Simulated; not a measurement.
# La3Y2F: from a guess to a relaxed structure, part 2 of 4

The task: take a trial cell of La3Y2F to zero force and stress.

DFT PBE, scalar-relativistic, plane waves, PAW.

### Step 3. Rough relaxation on the coarse mesh

input.yaml reads:

```yaml
crystal:
  lattice:
    - [3.59328054, 0.0, 0.0]
    - [0.0, 3.59328054, 0.0]
    - [0.0, 0.0, 11.01352193]
  atoms:
    - { symbol: La, position: [0.5, 0.5, 0.1817286] }
    - { symbol: La, position: [0.5, 0.5, 0.5] }
    - { symbol: La, position: [0.5, 0.5, 0.8182714] }
    - { symbol: "Y", position: [0.0, 0.0, 0.3392778] }
    - { symbol: "Y", position: [0.0, 0.0, 0.6607222] }
    - { symbol: F, position: [0.0, 0.0, 0.0] }
basis:
  ecutwfc: 420
kpoints:
  mp_grid: { grid: [6, 6, 2] }
hamiltonian:
  xc: pbe
scf:
  occupations: { method: gaussian, width: 0.1 }
  lower_state_search: "off"
output:
  forces: true
  stress: true
  eigenvalues: true
relax:
  adjacent_minimum: "off"
  f_tol: 0.04
  max_steps: 70
  cell: { stress_tol: 0.4 }
```

Launch:

```
$ dft run input.yaml --threads 1 --pin off --max-ram 2560MiB --backend cpu --events-out ev --progress --plain --runs-dir out
```

Log:

```text
Warning: RAYON_NUM_THREADS=1 ignored (pool sized by the plan → 1); use --threads N
Engine: dft, x86_64-unknown-linux-gnu
Pseudopotentials: kind: paw
Pseudopotential: La, paw, valence charge 11, recommended cutoff 420 eV (normal), La.paw
Pseudopotential: Y, paw, valence charge 11, recommended cutoff 420 eV (normal), Y.paw
Pseudopotential: F, paw, valence charge 7, recommended cutoff 420 eV (normal), F.paw
Functional definition: PBE
  parameter kappa = 0.804
  parameter beta = 0.06672455060314922
  exchange = pbe_x(kappa = kappa, mu = beta*pi^2/3)
  correlation = pbe_c(beta = beta)
Crystal: 6 atoms, lattice volume = 142.203 Å³
Basis set: ecut = 420 eV, 2781 PW (Γ), exchange–correlation on 50×50×150 points (8 copies of the dense FFT grid, shifted against one another)
Bands: 38, of which v1, the nominal top of the filled ones, is band 31 counted from 1 (30 counted from 0)
Symmetry: 16 space group operations
Space group: P4/mmm (ITA 123), of the structure as read, at distance tolerance 5.2e-5 Å
k-points: 20 of 72
Non-local potential: La, projectors of the file, l = 0: 3, l = 1: 2, l = 2: 2, l = 3: 3
Non-local potential: Y, projectors of the file, l = 0: 3, l = 1: 2, l = 2: 2, l = 3: 1
Non-local potential: F, projectors of the file, l = 0: 2, l = 1: 2, l = 2: 1
PAW form: soft (Blöchl's): semilocal exchange-correlation on the pseudo side does not see the compensation charge
PAW one-centre angular grid: La, 590 points (default); XC on 64 Gauss nodes
PAW one-centre angular grid: Y, 590 points (default); XC on 64 Gauss nodes
PAW one-centre angular grid: F, 110 points (default); XC on 64 Gauss nodes
Initial density: superposition of atomic densities (neutral atoms: chi_scale 0, normalization atom), corrected by the library's trained network
Initial wavefunctions: pseudopotential atomic-orbital guess
Functional: x = pbe(κ = 0.804, μ = 0.2195149727645171), c = pbe(β = 0.06672455060314922)
SCF iter   1: F=—  HF=-27252.775406 eV  |F-HF|=—  |Δ(HF+E_count)|=         —  Δρ=9.75e-3  dr2=1.20e0  ethr=1.77e-3  ⟨swp⟩=5.2  Hψ=3154  notcnv=0
preconditioner: auto → Kerker (q_TF=auto, 2.376 Å⁻¹)  [metal: Δε(μ)=0.031 eV  Ē_g=9.785 eV  σ=0.100 eV  W_gap=0.17  n_scr=28 (ndim 8)  ℏωp=19.2 eV  f_vac=0.000  D(μ)=7.42/eV (n_scr^D=74)]
SCF iter   2: F=—  HF=-27252.715106 eV  |F-HF|=—  |Δ(HF+E_count)|=   6.03e-2  Δρ=5.09e-3  dr2=2.46e-1  ethr=1.77e-3  ⟨swp⟩=3.0  Hψ=1096  notcnv=0  defer=11
SCF iter   3: F=—  HF=-27252.697327 eV  |F-HF|=—  |Δ(HF+E_count)|=   1.78e-2  Δρ=1.55e-3  dr2=2.64e-2  ethr=3.97e-4  ⟨swp⟩=2.5  Hψ=957  notcnv=0  defer=11
SCF iter   4: F=—  HF=-27252.695143 eV  |F-HF|=—  |Δ(HF+E_count)|=   2.18e-3  Δρ=9.83e-4  dr2=5.52e-3  ethr=4.26e-5  ⟨swp⟩=2.0  Hψ=1224  notcnv=0  defer=11
SCF iter   5: F=—  HF=-27252.694643 eV  |F-HF|=—  |Δ(HF+E_count)|=   5.00e-4  Δρ=1.55e-3  dr2=2.44e-3  ethr=8.90e-6  ⟨swp⟩=2.0  Hψ=1269  notcnv=0  defer=11
SCF iter   6: F=—  HF=-27252.694083 eV  |F-HF|=—  |Δ(HF+E_count)|=   5.60e-4  Δρ=2.72e-4  dr2=4.64e-4  ethr=3.93e-6  ⟨swp⟩=2.2  Hψ=1391  notcnv=0  defer=11
SCF iter   7: F=—  HF=-27252.694091 eV  |F-HF|=—  |Δ(HF+E_count)|=   7.66e-6  Δρ=8.56e-5  dr2=1.72e-5  ethr=7.49e-7  ⟨swp⟩=2.0  Hψ=1016  notcnv=0  defer=11
SCF iter   8: F=—  HF=-27252.694044 eV  |F-HF|=—  |Δ(HF+E_count)|=   4.67e-5  Δρ=2.07e-5  dr2=1.45e-6  ethr=2.77e-8  ⟨swp⟩=2.0  Hψ=1283  notcnv=0  defer=11
SCF iter   9: F=-27252.694045 eV  HF=-27252.694045 eV  |F-HF|=4.90e-8  |Δ(HF+E_count)|=   5.97e-7  Δρ=5.69e-6  dr2=6.65e-8  ethr=1.61e-10  ⟨swp⟩=9.9  Hψ=4166  notcnv=0
SCF 1 converged in 9 iterations: F = -27252.694045 eV  dr2 = 6.65e-8
relax step   1: F+E_penalty+E_count = -27252.69404476 eV  Δ(F+E_penalty+E_count) = +0.000e0 eV  max|allowed force component| = 2.175e0 eV/Å  Δτ_max = 0.0000 Å  P = +16.323 GPa  Ω = 142.203 Å³  (9 SCF iters, dr2 threshold 1.00e-7 eV, accepted)
Crystal: 6 atoms, lattice volume = 162.656 Å³
Basis set: ecut = 420 eV, 3143 PW (Γ), exchange–correlation on 50×50×150 points (8 copies of the dense FFT grid, shifted against one another)
Initial density: handed on by an earlier stage of this run
Initial wavefunctions: those handed on with the density
SCF iter   1: F=—  HF=-27266.032050 eV  |F-HF|=—  |Δ(HF+E_count)|=         —  Δρ=1.00e-1  dr2=3.07e2  ethr=3.10e-3  ⟨swp⟩=13.5  Hψ=5144  notcnv=0
preconditioner: auto → Kerker (q_TF=auto, 2.323 Å⁻¹)  [metal: Δε(μ)=0.052 eV  Ē_g=6.271 eV  σ=0.100 eV  W_gap=0.27  n_scr=28 (ndim 8)  ℏωp=14.8 eV  f_vac=0.000  D(μ)=10.16/eV (n_scr^D=96)]
SCF iter   2: F=—  HF=-27256.140999 eV  |F-HF|=—  |Δ(HF+E_count)|=    9.89e0  Δρ=2.78e-2  dr2=2.53e1  ethr=3.10e-3  ⟨swp⟩=9.1  Hψ=3933  notcnv=0  defer=5
SCF iter   3: F=—  HF=-27255.098036 eV  |F-HF|=—  |Δ(HF+E_count)|=    1.04e0  Δρ=1.51e-2  dr2=1.55e0  ethr=3.10e-3  ⟨swp⟩=7.0  Hψ=1654  notcnv=0  defer=11
SCF iter   4: F=—  HF=-27254.876414 eV  |F-HF|=—  |Δ(HF+E_count)|=   2.22e-1  Δρ=6.58e-3  dr2=3.01e-1  ethr=2.50e-3  ⟨swp⟩=6.5  Hψ=1508  notcnv=0  defer=11
SCF iter   5: F=—  HF=-27254.822359 eV  |F-HF|=—  |Δ(HF+E_count)|=   5.41e-2  Δρ=2.82e-3  dr2=5.11e-2  ethr=4.86e-4  ⟨swp⟩=5.4  Hψ=1539  notcnv=0  defer=14
SCF iter   6: F=—  HF=-27254.817387 eV  |F-HF|=—  |Δ(HF+E_count)|=   4.97e-3  Δρ=1.75e-3  dr2=5.01e-3  ethr=8.25e-5  ⟨swp⟩=4.0  Hψ=1463  notcnv=0  defer=12
SCF iter   7: F=—  HF=-27254.817843 eV  |F-HF|=—  |Δ(HF+E_count)|=   4.56e-4  Δρ=1.19e-3  dr2=1.66e-3  ethr=8.07e-6  ⟨swp⟩=2.3  Hψ=1437  notcnv=0  defer=11
SCF iter   8: F=—  HF=-27254.817728 eV  |F-HF|=—  |Δ(HF+E_count)|=   1.15e-4  Δρ=1.63e-4  dr2=7.37e-5  ethr=2.67e-6  ⟨swp⟩=2.0  Hψ=1319  notcnv=0  defer=11
SCF iter   9: F=—  HF=-27254.817922 eV  |F-HF|=—  |Δ(HF+E_count)|=   1.94e-4  Δρ=4.47e-5  dr2=1.29e-5  ethr=1.19e-7  ⟨swp⟩=2.0  Hψ=1266  notcnv=0  defer=11
SCF iter  10: F=—  HF=-27254.817926 eV  |F-HF|=—  |Δ(HF+E_count)|=   3.37e-6  Δρ=1.48e-5  dr2=1.94e-6  ethr=2.09e-8  ⟨swp⟩=2.0  Hψ=1078  notcnv=0  defer=11
SCF iter  11: F=-27254.817926 eV  HF=-27254.817926 eV  |F-HF|=1.08e-7  |Δ(HF+E_count)|=   1.86e-7  Δρ=5.57e-6  dr2=1.35e-7  ethr=9.68e-10  ⟨swp⟩=20.4  Hψ=5695  notcnv=0
SCF 2 converged in 11 iterations: F = -27254.817926 eV  dr2 = 1.35e-7
relax step   2: F+E_penalty+E_count = -27254.81792560 eV  Δ(F+E_penalty+E_count) = -2.124e0 eV  max|allowed force component| = 1.386e0 eV/Å  Δτ_max = 0.1950 Å  P = +6.916 GPa  Ω = 162.656 Å³  energy of the carried Pulay correction = -1.088e-2 eV  (11 SCF iters, dr2 threshold 6.00e-7 eV, accepted)
Crystal: 6 atoms, lattice volume = 174.055 Å³
Basis set: ecut = 420 eV, 3383 PW (Γ), exchange–correlation on 50×50×150 points (8 copies of the dense FFT grid, shifted against one another)
SCF iter   1: F=—  HF=-27260.095058 eV  |F-HF|=—  |Δ(HF+E_count)|=         —  Δρ=6.14e-2  dr2=1.40e2  ethr=3.10e-3  ⟨swp⟩=15.7  Hψ=4802  notcnv=0
preconditioner: auto → Kerker (q_TF=auto, 2.297 Å⁻¹)  [metal: Δε(μ)=0.092 eV  Ē_g=3.286 eV  σ=0.100 eV  W_gap=0.46  n_scr=36 (ndim 8)  ℏωp=12.6 eV  f_vac=0.000  D(μ)=10.67/eV (n_scr^D=96)]
SCF iter   2: F=—  HF=-27256.035049 eV  |F-HF|=—  |Δ(HF+E_count)|=    4.06e0  Δρ=1.48e-2  dr2=7.48e0  ethr=3.10e-3  ⟨swp⟩=8.4  Hψ=2757  notcnv=0  defer=9
SCF iter   3: F=—  HF=-27255.707756 eV  |F-HF|=—  |Δ(HF+E_count)|=   3.27e-1  Δρ=7.94e-3  dr2=7.81e-1  ethr=3.10e-3  ⟨swp⟩=6.3  Hψ=1625  notcnv=0  defer=12
SCF iter   4: F=—  HF=-27255.621949 eV  |F-HF|=—  |Δ(HF+E_count)|=   8.58e-2  Δρ=2.95e-3  dr2=4.23e-2  ethr=1.26e-3  ⟨swp⟩=6.3  Hψ=1444  notcnv=0  defer=13
SCF iter   5: F=—  HF=-27255.614762 eV  |F-HF|=—  |Δ(HF+E_count)|=   7.19e-3  Δρ=1.46e-3  dr2=7.86e-3  ethr=6.82e-5  ⟨swp⟩=3.9  Hψ=1606  notcnv=0  defer=11
SCF iter   6: F=—  HF=-27255.613426 eV  |F-HF|=—  |Δ(HF+E_count)|=   1.34e-3  Δρ=3.95e-4  dr2=1.10e-3  ethr=1.27e-5  ⟨swp⟩=4.0  Hψ=1502  notcnv=0  defer=10
SCF iter   7: F=—  HF=-27255.613480 eV  |F-HF|=—  |Δ(HF+E_count)|=   5.35e-5  Δρ=2.07e-4  dr2=7.08e-5  ethr=1.77e-6  ⟨swp⟩=2.1  Hψ=1024  notcnv=0  defer=10
SCF iter   8: F=—  HF=-27255.613832 eV  |F-HF|=—  |Δ(HF+E_count)|=   3.53e-4  Δρ=1.09e-4  dr2=1.24e-5  ethr=1.14e-7  ⟨swp⟩=2.1  Hψ=1378  notcnv=0  defer=10
SCF iter   9: F=—  HF=-27255.613832 eV  |F-HF|=—  |Δ(HF+E_count)|=   4.80e-7  Δρ=1.62e-5  dr2=1.10e-6  ethr=2.00e-8  ⟨swp⟩=2.0  Hψ=1304  notcnv=0  defer=10
SCF iter  10: F=-27255.613832 eV  HF=-27255.613832 eV  |F-HF|=1.02e-7  |Δ(HF+E_count)|=   4.11e-7  Δρ=5.45e-6  dr2=2.06e-7  ethr=9.68e-10  ⟨swp⟩=19.2  Hψ=5337  notcnv=0
SCF 3 converged in 10 iterations: F = -27255.613832 eV  dr2 = 2.06e-7
relax step   3: F+E_penalty+E_count = -27255.61383217 eV  Δ(F+E_penalty+E_count) = -7.959e-1 eV  max|allowed force component| = 5.269e-1 eV/Å  Δτ_max = 0.1950 Å  P = +2.169 GPa  Ω = 174.055 Å³  energy of the carried Pulay correction = -1.633e-2 eV  (10 SCF iters, dr2 threshold 6.00e-7 eV, accepted)
[... from here on, the SCF cycles and remarks between the steps are left out ...]
relax step   4: F+E_penalty+E_count = -27256.00745329 eV  Δ(F+E_penalty+E_count) = -3.936e-1 eV  max|allowed force component| = 3.099e-1 eV/Å  Δτ_max = 0.1489 Å  P = -0.221 GPa  Ω = 179.482 Å³  energy of the carried Pulay correction = -1.880e-2 eV  (10 SCF iters, dr2 threshold 6.00e-7 eV, accepted)
relax step   5: F+E_penalty+E_count = -27256.18246957 eV  Δ(F+E_penalty+E_count) = -1.750e-1 eV  max|allowed force component| = 1.451e-1 eV/Å  Δτ_max = 0.0818 Å  P = -0.772 GPa  Ω = 179.995 Å³  energy of the carried Pulay correction = -1.903e-2 eV  (9 SCF iters, dr2 threshold 6.00e-7 eV, accepted)
relax step   6: F+E_penalty+E_count = -27256.25969556 eV  Δ(F+E_penalty+E_count) = -7.723e-2 eV  max|allowed force component| = 4.261e-2 eV/Å  Δτ_max = 0.0549 Å  P = -0.745 GPa  Ω = 178.256 Å³  energy of the carried Pulay correction = -1.825e-2 eV  (8 SCF iters, dr2 threshold 6.00e-7 eV, accepted)
relax step   7: F+E_penalty+E_count = -27256.25591978 eV  Δ(F+E_penalty+E_count) = +3.776e-3 eV  max|allowed force component| = 8.665e-2 eV/Å  Δτ_max = 0.0170 Å  P = +1.126 GPa  Ω = 171.460 Å³  energy of the carried Pulay correction = -1.513e-2 eV  (9 SCF iters, dr2 threshold 6.00e-7 eV, rejected (line search))
relax step   8: F+E_penalty+E_count = -27256.26883271 eV  Δ(F+E_penalty+E_count) = -9.137e-3 eV  max|allowed force component| = 1.929e-2 eV/Å  Δτ_max = 0.0087 Å  P = -0.003 GPa  Ω = 175.135 Å³  energy of the carried Pulay correction = -1.683e-2 eV  (11 SCF iters, accepted)
relax step   9: F+E_penalty+E_count = -27256.49176051 eV  Δ(F+E_penalty+E_count) = -2.229e-1 eV  max|allowed force component| = 1.717e-2 eV/Å  Δτ_max = 0.0000 Å  P = +1.422 GPa  Ω = 175.135 Å³  stress off target by 3.22e0 GPa  SCF on the basis re-selected at this cell (its energy is not comparable with the rows above)  (8 SCF iters)
relax step  10: F+E_penalty+E_count = -27256.54789385 eV  Δ(F+E_penalty+E_count) = -5.613e-2 eV  max|allowed force component| = 5.870e-3 eV/Å  Δτ_max = 0.0056 Å  P = +0.772 GPa  Ω = 178.082 Å³  energy of the carried Pulay correction = -1.539e-3 eV  (9 SCF iters, dr2 threshold 6.00e-7 eV, accepted)
relax step  11: F+E_penalty+E_count = -27256.59688765 eV  Δ(F+E_penalty+E_count) = -4.899e-2 eV  max|allowed force component| = 2.866e-2 eV/Å  Δτ_max = 0.0058 Å  P = +0.228 GPa  Ω = 180.462 Å³  energy of the carried Pulay correction = -2.995e-3 eV  (9 SCF iters, dr2 threshold 6.00e-7 eV, accepted)
relax step  12: F+E_penalty+E_count = -27256.60557100 eV  Δ(F+E_penalty+E_count) = -8.683e-3 eV  max|allowed force component| = 1.558e-2 eV/Å  Δτ_max = 0.0195 Å  P = +0.000 GPa  Ω = 181.138 Å³  energy of the carried Pulay correction = -3.474e-3 eV  (9 SCF iters, dr2 threshold 6.00e-7 eV, accepted)
Basis set: ecut = 420 eV, 3501 PW (Γ), exchange–correlation on 48×48×200 points (8 copies of the dense FFT grid, shifted against one another)
iter 1 solved again at ethr=2.27e-6 eV; its pass at ethr=3.10e-3 eV (dr2=1.41e-3 eV) is discarded
SCF iter   1: F=—  HF=-27256.614284 eV  |F-HF|=—  |Δ(HF+E_count)|=         —  Δρ=3.71e-4  dr2=3.84e-5  ethr=2.27e-6  ⟨swp⟩=3.9  Hψ=5199  notcnv=0
preconditioner: auto → Kerker (q_TF=auto, 2.282 Å⁻¹)  [metal: Δε(μ)=0.005 eV  Ē_g=3.211 eV  σ=0.100 eV  W_gap=0.03  n_scr=38 (ndim 8)  ℏωp=12.3 eV  f_vac=0.000  D(μ)=7.77/eV (n_scr^D=68)]
SCF iter   2: F=—  HF=-27256.614540 eV  |F-HF|=—  |Δ(HF+E_count)|=   2.56e-4  Δρ=1.74e-4  dr2=1.06e-5  ethr=6.19e-8  ⟨swp⟩=2.0  Hψ=1254  notcnv=0
SCF iter   3: F=—  HF=-27256.614563 eV  |F-HF|=—  |Δ(HF+E_count)|=   2.32e-5  Δρ=7.81e-5  dr2=1.50e-6  ethr=1.72e-8  ⟨swp⟩=2.0  Hψ=1199  notcnv=0
SCF iter   4: F=—  HF=-27256.614570 eV  |F-HF|=—  |Δ(HF+E_count)|=   6.56e-6  Δρ=3.82e-6  dr2=1.37e-7  ethr=2.42e-9  ⟨swp⟩=2.0  Hψ=1287  notcnv=0
SCF iter   5: F=—  HF=-27256.614570 eV  |F-HF|=—  |Δ(HF+E_count)|=   2.78e-9  Δρ=2.06e-6  dr2=5.47e-9  ethr=2.22e-10  ⟨swp⟩=1.9  Hψ=1038  notcnv=0
SCF iter   6: F=-27256.614570 eV  HF=-27256.614570 eV  |F-HF|=3.27e-10  |Δ(HF+E_count)|=   4.37e-9  Δρ=4.70e-7  dr2=8.78e-10  ethr=6.19e-12  ⟨swp⟩=8.0  Hψ=3208  notcnv=0
SCF 13 converged in 6 iterations: F = -27256.614570 eV  dr2 = 8.78e-10
relax step  13: F+E_penalty+E_count = -27256.61456963 eV  Δ(F+E_penalty+E_count) = -8.999e-3 eV  max|allowed force component| = 1.540e-2 eV/Å  Δτ_max = 0.0000 Å  P = +0.051 GPa  Ω = 181.138 Å³  stress off target by 6.86e-2 GPa  SCF on the basis re-selected at this cell (its energy is not comparable with the rows above)  (6 SCF iters)
basis re-selected at this cell: Δ(F+E_penalty+E_count) = -8.999e-3 eV, ΔP = +0.051 GPa vs the last step (what re-selecting the basis moved, of the pressure what is left beyond the Pulay correction that the steps carried, after the strain that the cell walked since its last selection, with what the two solves' SCF thresholds leave and, on support functions, any second-order correction that the steps lacked; it is no measure of the basis error at this ecutwfc). The dense FFT grid was sized anew with the basis: this SCF ran on 24×24×100 points, the steps before it on 25×25×96, so part of this shift can come from that change (see relax.cell in the input reference). This SCF's stress stands 6.86e-2 GPa from its target on what of the cell is left free (relax.cell.stress_tol is 4.00e-1 GPa) and its largest allowed force component is 1.54e-2 eV/Å (relax.f_tol is 4.00e-2 eV/Å): within both
SCF converged after 6 iterations
Free energy (F): -27256.614570 eV
Harris-Foulkes:  -27256.614570 eV  (|F-HF|=3.27e-10)
Internal energy: -27256.575706 eV  (E = F + TS)
E sigma→0 (E₀):  -27256.595138 eV
Entropy (-TS):   -0.038864 eV (-6.477 meV/atom)
Fermi energy:    10.597048 eV
--- Per-component energies (eV) ---
  E_band       = -376.933808
  E_kinetic    = 1394.455437
  E_local      = -2872.105634  (includes V_loc(G=0)·N_el)
  E_nonlocal   = 458.359210
  E_hartree    = 972.721071
  E_xc         = -843.863004
  E_vxc        = -942.304862  (∫ρ·V_xc dr)
  E_paw        = -22098.652358  (= ΣΔE_a)
  E_vpaw       = -360.781993  (= ΣTr[D̂ρ^β])
  E_aug_tail   = 0.002045  (compensation charges beyond the density's cutoff)
  E_ewald      = -4267.492473
  E_smearing   = -0.038864  (= −TS)
  E_closure    = 0.000000  (closes the sum)
  Σ components = -27256.614570   (vs F -27256.614570, Δ=0.00e0)
--- Forces (eV/Å), atoms counted from 1 ---
  atom   1  La     0.00000000     0.00000000    -0.01540339
  atom   2  La    -0.00000000    -0.00000000     0.00000000
  atom   3  La     0.00000000     0.00000000     0.01540339
  atom   4  Y      0.00000000     0.00000000     0.00396407
  atom   5  Y      0.00000000     0.00000000    -0.00396407
  atom   6  F      0.00000000    -0.00000000     0.00000000
  max |Σ_I F_I| component: 6.46e-26 eV/Å
--- Stress (GPa, compression-positive) ---
        0.042807       0.000000       0.000000
        0.000000       0.042807       0.000000
        0.000000       0.000000       0.068612
  P = ⅓ Tr σ = 0.0514 GPa (0.514 kbar)
--- Band table (eV; the first three rows and the last of 20) ---
  k-point 0: bands = ["-31.9374", "-31.9373", "-22.5743", "-22.5150", "-22.0079", "-13.7364", "-11.9533", "-11.9431", "-11.7868", "-11.7868", "-11.7862", "-11.7862", "-6.4905", "-6.0429", "-5.7619", "-5.6670", "-5.6670", "-5.6057", "-5.6057", "-5.1340", "-5.1340", "4.3925", "4.8106", "4.8106", "6.8719", "7.8140", "8.7380", "9.0083", "9.5237", "9.7300", "9.8625", "9.9622", "10.6681", "10.9618", "11.3859", "11.9028", "12.0125", "12.0680"]
  k-point 1: bands = ["-31.9374", "-31.9373", "-22.5743", "-22.5150", "-22.0079", "-13.7364", "-11.9535", "-11.9428", "-11.7868", "-11.7868", "-11.7862", "-11.7862", "-6.4914", "-6.0400", "-5.7638", "-5.6669", "-5.6669", "-5.6057", "-5.6057", "-5.1340", "-5.1340", "4.3916", "4.8105", "4.8105", "6.9838", "7.5602", "8.8334", "9.1164", "9.6177", "9.6364", "9.6606", "10.1580", "10.8070", "10.8943", "11.5343", "11.7621", "11.9596", "12.1392"]
  k-point 2: bands = ["-31.9309", "-31.9308", "-22.5427", "-22.4848", "-21.9768", "-13.7313", "-11.9414", "-11.9352", "-11.8767", "-11.8756", "-11.7790", "-11.7785", "-6.4773", "-6.0059", "-5.9635", "-5.9268", "-5.7231", "-5.6362", "-5.5778", "-5.4631", "-5.1047", "4.4984", "4.6288", "4.8109", "7.3607", "8.1217", "9.1620", "9.4276", "9.8897", "10.0450", "10.3565", "10.5106", "10.7408", "11.0972", "11.3598", "11.5927", "11.7990", "11.8090"]
  k-point 19: bands = ["-31.8856", "-31.8855", "-22.3248", "-22.2732", "-21.7586", "-13.6595", "-12.0904", "-12.0904", "-12.0886", "-12.0886", "-11.8650", "-11.8631", "-6.6858", "-6.6858", "-6.5943", "-6.5943", "-6.2570", "-6.1552", "-6.1552", "-5.7685", "-5.4594", "4.1986", "4.1986", "4.3944", "8.6409", "9.1972", "9.3192", "9.6375", "9.6893", "9.6893", "10.0232", "10.4884", "10.4884", "10.9563", "10.9563", "11.8141", "11.8878", "11.9823"]
--- Relaxed structure (11 steps of the walk, 10 accepted, 2 SCFs on fresh bases) ---
  F+E_penalty+E_count = -27256.61456963 eV   max|allowed force component| = 1.540e-2 eV/Å   (the final SCF, on the basis selected at the relaxed cell)
  cell:  # Å, volume = 181.1378 Å³
    - [3.5348214129625073, -7.292192812671288e-34, 0.0]
    - [1.126975252867381e-33, 3.5348214129625073, 0.0]
    - [0.0, 0.0, 14.496868781006661]
  atoms:
    - { symbol: La, position: [0.5, 0.5, 0.12437797534406263] }
    - { symbol: La, position: [0.5, 0.5, 0.49999999999999994] }
    - { symbol: La, position: [0.5, 0.5, 0.8756220246559372] }
    - { symbol: Y, position: [1.4734591088085958e-33, -9.765252015348022e-35, 0.3130987006420643] }
    - { symbol: Y, position: [1.4914647190995358e-33, 1.0846984416547912e-34, 0.6869012993579356] }
    - { symbol: F, position: [-2.8020358650435816e-34, -4.5729364895885593e-35, 1.804785059242254e-19] }
```

Wall time 90 s (1 thread of Intel Xeon 6975P-C (Granite Rapids), shared host); peak memory 0.53 GiB.

Step by step:

| step | E - E(step 1) (eV/cell) | largest force component (eV/Å) | pressure (GPa) | volume (Å³) |
| --- | --- | --- | --- | --- |
| 1 | 0.0000 | 2.1750 | 16.32 | 142.20 |
| 2 | -2.1239 | 1.3863 | 6.92 | 162.66 |
| 3 | -2.9198 | 0.5269 | 2.17 | 174.06 |
| 4 | -3.3134 | 0.3099 | -0.22 | 179.48 |
| 5 | -3.4884 | 0.1451 | -0.77 | 180.00 |
| 6 | -3.5657 | 0.0426 | -0.75 | 178.26 |
| 7 | -3.5619 | 0.0866 | 1.13 | 171.46 |
| 8 | -3.5748 | 0.0193 | 0.00 | 175.14 |
| 9 | -3.7977 | 0.0172 | 1.42 | 175.14 |
| 10 | -3.8538 | 0.0059 | 0.77 | 178.08 |
| 11 | -3.9028 | 0.0287 | 0.23 | 180.46 |
| 12 | -3.9115 | 0.0156 | 0.00 | 181.14 |
| 13 | -3.9205 | 0.0154 | 0.05 | 181.14 |

Step 1 is the start. Steps 9, 13 each repeat the geometry before them on a plane-wave basis chosen anew, so the energy can jump there without any move. Step 7 was tried and not accepted.

|  | before | after | change |
| --- | --- | --- | --- |
| a (Å) | 3.593 | 3.535 | -1.6 % |
| b (Å) | 3.593 | 3.535 | -1.6 % |
| c (Å) | 11.014 | 14.497 | +31.6 % |
| volume (Å³/atom) | 23.70 | 30.19 | +27.4 % |
| shortest distance (Å) | 3.077 | 3.082 | +0.2 % |
| space group (0.01 Å) | P4/mmm | P4/mmm | same |


Forces and stress were held to the start's 16 operations: a distortion of lower symmetry was not tested.

(Part 2 of 4 ends here.)
